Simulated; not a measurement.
# The series with 20 electrons, Ca to Am⁷⁵⁺

The task here is to estimate one member of a computed series from the others.

Program: a radial shooting solver on a logarithmic mesh, Libxc functionals. Level of theory: scalar-relativistic Kohn-Sham, PBE, spin-polarised, spherical densities, finite nucleus; open shells are filled with parallel spins first. These are calculated values, not measurements, unless marked.

## What is computed

```
electrons     : 20
ions          : Ca, Mn⁵⁺, Zn¹⁰⁺, Br¹⁵⁺, Zr²⁰⁺, Rh²⁵⁺, Sn³⁰⁺, Cs³⁵⁺, Nd⁴⁰⁺, Tb⁴⁵⁺, Yb⁵⁰⁺, Re⁵⁵⁺, Hg⁶⁰⁺, At⁶⁵⁺, Th⁷⁰⁺, Am⁷⁵⁺
configuration : NIST ground configuration of each
```

Set-up of the first run:

Input:

```text
Z 20
configuration [Ar] 4s2
relativity scalar-relativistic
functional pbe,pbe
spin polarised
nucleus finite rms 3.4776 fm
c 137.035999084
```

Among the steps run: Ca, [Ar] 4s2; Mn⁵⁺, [Ar] 3d2; Zn¹⁰⁺, [Ar] 3d2; Br¹⁵⁺, [Ar] 3d2; Zr²⁰⁺, [Ar] 3d2; Rh²⁵⁺, [Ar] 3d2; Sn³⁰⁺, [Ar] 3d2; Cs³⁵⁺, [Ar] 3d2; Nd⁴⁰⁺, [Ar] 3d2; Tb⁴⁵⁺, [Ar] 3d2; Yb⁵⁰⁺, [Ar] 3d2; Re⁵⁵⁺, [Ar] 3d2; Hg⁶⁰⁺, [Ar] 3d2; At⁶⁵⁺, [Ar] 3d2; Th⁷⁰⁺, [Ar] 3d2; Am⁷⁵⁺, [Ar] 3d2.

One of the session's tables, all rows but one given; the rest of the session is left out.

```
  ion  E (hartree)  ε(2p) (eV)  ε(3s) (eV)  ε(3p) (eV)  ε(4s, empty in some) (eV)
   Ca   -680.32405     -334.74     -47.092     -28.008                     -3.766
 Mn⁵⁺  -1151.77506     -716.73     -166.51     -134.28                    -56.044
Zn¹⁰⁺  -1756.50048     -1288.2     -378.72     -330.98                    -158.26
Br¹⁵⁺  -2495.94101     -2036.1     -671.65     -606.29                    -305.63
Zr²⁰⁺  -3372.71753     -2961.0     -1045.9     -959.95                    -498.10
Rh²⁵⁺            ?           ?           ?           ?                          ?
Sn³⁰⁺  -5552.07892     -5349.6     -2046.2     -1905.0                    -1021.2
Cs³⁵⁺   -6863.3337     -6818.8     -2677.7     -2498.5                    -1354.0
Nd⁴⁰⁺   -8329.4390     -8475.7     -3401.6     -3174.6                    -1736.4
Tb⁴⁵⁺   -9956.9300    -10324.3     -4222.4     -3934.7                    -2170.2
Yb⁵⁰⁺  -11753.4713    -12369.2     -5145.6     -4781.0                    -2657.6
Re⁵⁵⁺  -13728.3314    -14615.1     -6177.8     -5715.3                    -3201.6
Hg⁶⁰⁺  -15892.2626    -17067.6     -7327.0     -6740.1                    -3805.3
At⁶⁵⁺  -18258.3118    -19732.7     -8602.8     -7857.9                    -4472.7
Th⁷⁰⁺  -20841.5397      -22617    -10017.1     -9071.7                    -5208.5
Am⁷⁵⁺  -23661.6954      -25727    -11584.8    -10384.5                    -6018.9
```

Q: Estimate the row for Rh²⁵⁺ from the others.

The run gave: E (hartree): -4390.10892; ε(2p) (eV): -4064.7; ε(3s) (eV): -1503.3; ε(3p) (eV): -1392.5; ε(4s, empty in some) (eV): -736.29. In the column «E (hartree)» it lies between Sn³⁰⁺ (-5552.07892) and Zr²⁰⁺ (-3372.71753).

In words: Between Ca and Am⁷⁵⁺, 3p binds 371 times more strongly and its mean radius falls by a factor 9.29. The order of these tabulated levels, which need not hold every outer shell, does not change along the series.

Time and hardware: 16 timed runs behind this needed 0.11 to 0.15 s of wall time each (median 0.11 s), on one thread (processor not recorded).
